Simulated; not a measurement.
**C3H6OSn: trial inputs and their diagnosis**

3 inputs were typed for C3H6OSn. Each is run as it stands; the log then has to tell whether the result can be used.

Method: the settings change from run to run; program: unnamed code, Gaussian basis.

**1. The relaxed structure**

An earlier PBE0-D4 in a triple-zeta def2 set relaxation fixed the geometry. Sn takes a core potential in def2 sets; no spin-orbit term is included.

SMILES `C#[C][SnH2][O]C`, 11 atoms, charge 0, spin multiplicity 1.

Atoms are counted from 1 here; the program's logs count them from 0.

Bond lengths: C1–C2 1.207 Å, C1–H6 1.066 Å, C2–Sn3 2.083 Å, Sn3–O4 1.960 Å, Sn3–H7 1.704 Å, Sn3–H8 1.694 Å, O4–C5 1.406 Å, C5–H9 1.094 Å, C5–H10 1.099 Å, C5–H11 1.098 Å. Angles: C2–C1–H6 179.9°, C1–C2–Sn3 179.6°, C2–Sn3–O4 106.4°, C2–Sn3–H7 108.9°, C2–Sn3–H8 111.6°, O4–Sn3–H7 108.8°, O4–Sn3–H8 104.9°, H7–Sn3–H8 115.8°, Sn3–O4–C5 119.2°, O4–C5–H9 108.1°, O4–C5–H10 112.4°, O4–C5–H11 112.4°, H9–C5–H10 107.7°, H9–C5–H11 107.9°, H10–C5–H11 108.0°.

**2. Try 1**

Contents of in.yaml:

```yaml
crystal:
  periodic: [true, true, true]
  atoms:
    - {symbol: C, position_ang: [-1.891554, 0.582939, 1.991301]}
    - {symbol: C, position_ang: [-0.939713, 0.001856, 1.530588]}
    - {symbol: Sn, position_ang: [0.704853, -0.990472, 0.725111]}
    - {symbol: O, position_ang: [0.561298, -0.810735, -1.221215]}
    - {symbol: C, position_ang: [0.429535, 0.470508, -1.784002]}
    - {symbol: H, position_ang: [-2.734456, 1.094758, 2.397129]}
    - {symbol: H, position_ang: [2.128415, -0.211013, 1.244570]}
    - {symbol: H, position_ang: [0.630182, -2.657798, 1.014127]}
    - {symbol: H, position_ang: [0.322442, 0.357187, -2.866665]}
    - {symbol: H, position_ang: [1.309853, 1.102559, -1.599188]}
    - {symbol: H, position_ang: [-0.455556, 1.003210, -1.411156]}
basis:
  gaussian: {orbitals: def2-SVP}
hamiltonian: {xc: {name: PBE-QIDH}}
output: {forces: true}
```

Run with:

```sh
$ dft run in.yaml --threads 4 --pin off --events-out ev --progress --plain --max-ram 10444MiB
```

The program printed:

```text
Error: YAML parse error: error: line 2 column 3: crystal: missing field `lattice` (a structure is typed as `lattice` and `atoms`, a molecule's as `atoms` in Å alone, or read from a run's directory, `checkpoint`)
 --> <input>:2:3
  |
1 | crystal:
2 |   periodic: [true, true, true]
  |   ^ crystal: missing field `lattice` (a structure is typed as `lattice` and `atoms`, a molecule's as `atoms` in Å alone, or read from a run's directory, `checkpoint`)
3 |   atoms:
4 |     - {symbol: C, position_ang: [-1.891554, 0.582939, 1.991301]}
  |
```

It took 0.05 s on 4 threads of Intel Xeon 6975P-C, shared host.

What is wrong: Refused before any calculation. The molecule is marked periodic without a cell. Cure: set periodic to false, or give a lattice.

**3. Try 2**

Contents of in.yaml:

```yaml
crystal:
  periodic: [false, false, false]
  atoms:
    - {symbol: C, position_ang: [-1.874039, 0.659602, 1.926995]}
    - {symbol: C, position_ang: [-0.977287, -0.081227, 1.507229]}
    - {symbol: Sn, position_ang: [0.618491, -0.918935, 0.768903]}
    - {symbol: O, position_ang: [0.558555, -0.726851, -1.186495]}
    - {symbol: C, position_ang: [0.361844, 0.470727, -1.642447]}
    - {symbol: H, position_ang: [-2.813663, 1.125066, 2.260261]}
    - {symbol: H, position_ang: [2.075698, -0.243654, 1.222074]}
    - {symbol: H, position_ang: [0.611064, -2.612316, 1.005639]}
    - {symbol: H, position_ang: [0.304110, 0.332318, -2.837488]}
    - {symbol: H, position_ang: [1.393612, 1.183578, -1.535687]}
    - {symbol: H, position_ang: [-0.532815, 0.955186, -1.563181]}
basis:
  gaussian: {orbitals: def2-SVPD, point_charges: [{charge: -1.00, position_ang: [5.150, -0.485, -0.255]}]}
hamiltonian: {xc: {name: SVWN5}}
smearing: {width: 0.1}
output: {forces: true}
```

The command is unchanged.

The program printed:

```text
Error: YAML parse error: error: line 18 column 1: unknown field `smearing`, expected one of crystal, accuracy, basis, kpoints, hamiltonian, magnetization, projection, total_charge, correlation, batch, efield, external_charges, scf, relax, neb, saddle, md, ramp, phonons, dielectric, real_time, elastic, magnetic_configurations, gw, evaluate, workflow, output, checkpoint, execution
  --> <input>:18:1
   |
16 |   gaussian: {orbitals: def2-SVPD, point_charges: [{charge: -1.00,…
17 | hamiltonian: {xc: {name: SVWN5}}
18 | smearing: {width: 0.1}
   | ^ unknown field `smearing`, expected one of crystal, accuracy, basis, kpoints, hamiltonian, magnetization, projection, total_charge, correlation, batch, efield, external_charges, scf, relax, neb, saddle, md, ramp, phonons, dielectric, real_time, elastic, magnetic_configurations, gw, evaluate, workflow, output, checkpoint, execution
19 | output: {forces: true}
   |
```

It took 0.05 s on 4 threads of Intel Xeon 6975P-C, shared host.

What is wrong: The program refused the input. The input holds a key that doesn't belong there. Its coordinates are also moved off the relaxed structure (shortest distance 1.02 Å, against 1.07 Å), and have to be restored too. Fix: remove the key, or spell it as the input reference has it, and remove the point charge.

**4. Try 3**

Contents of in.yaml:

```yaml
crystal:
  periodic: [false, false, false]
  atoms:
    - {symbol: C, position_ang: [-4.161418, 1.282467, 4.380862]}
    - {symbol: C, position_ang: [-2.067368, 0.004084, 3.367293]}
    - {symbol: Sn, position_ang: [1.550677, -2.179038, 1.595244]}
    - {symbol: O, position_ang: [1.234856, -1.783617, -2.686673]}
    - {symbol: C, position_ang: [0.944976, 1.035117, -3.924804]}
    - {symbol: H, position_ang: [-6.015804, 2.408467, 5.273683]}
    - {symbol: H, position_ang: [4.682512, -0.464230, 2.738054]}
    - {symbol: H, position_ang: [1.386401, -5.847156, 2.231079]}
    - {symbol: H, position_ang: [0.709372, 0.785811, -6.306662]}
    - {symbol: H, position_ang: [2.881676, 2.425630, -3.518214]}
    - {symbol: H, position_ang: [-1.002223, 2.207061, -3.104543]}
basis:
  gaussian: {orbitals: STO-3G, nuclear_model: gaussian}
hamiltonian: {xc: {name: revPBE}}
scf: {lower_state_search: light}
```

Launched as before.

The program printed (excerpt; [...] marks lines left out):

```text
Functional definition: revPBE
  name "revPBE"
  cite "Zhang & Yang, Phys. Rev. Lett. 80, 890 (1998) doi:10.1103/PhysRevLett.80.890"
  cite "Perdew, Burke & Ernzerhof, Phys. Rev. Lett. 77, 3865 (1996) doi:10.1103/PhysRevLett.77.3865"
[...]
675 factors; integrals over basis functions are off by at most 4.6e-5 eV
[...]
mean field -167444.09275832 eV, -6153.4569111859 hartree, gradient 6.3e-6 eV, S^2 0.000000; 17 other end points of the search recorded, 0 dependent functions left out
reference -167444.09281294 eV, -6153.4569131930 hartree; 41, 41 occupied and 12, 12 virtual orbitals, 675 factors
Total energy: -167444.09281294 eV, -6153.4569131930 hartree
```

Run time: 19 s. Hardware: 4 threads of Intel Xeon 6975P-C, shared host.

What is wrong: It ended without an error, which proves nothing about the input. The geometry is stretched to more than twice its size. The shortest distance is 2.35 Å (C1–H6), against 1.07 Å in the relaxed molecule. Its energy is no property of the relaxed molecule. Fix: use the relaxed coordinates.

**5. How the tries ended**

```
try              level      ended                                                  cause    time
  1  PBE-QIDH/def2-SVP    refused         the molecule is marked periodic without a cell  0.05 s
  2    SVWN5/def2-SVPD    refused        the input holds a key that doesn't belong there  0.05 s
  3      revPBE/STO-3G  converged  the geometry is stretched to more than twice its size    19 s
```

In words: 2 refused, 1 converged. A refusal costs next to no computing time. The dangerous case is the input that converges on a wrong geometry, charge, spin, basis or grid: often only a look at the input shows it.
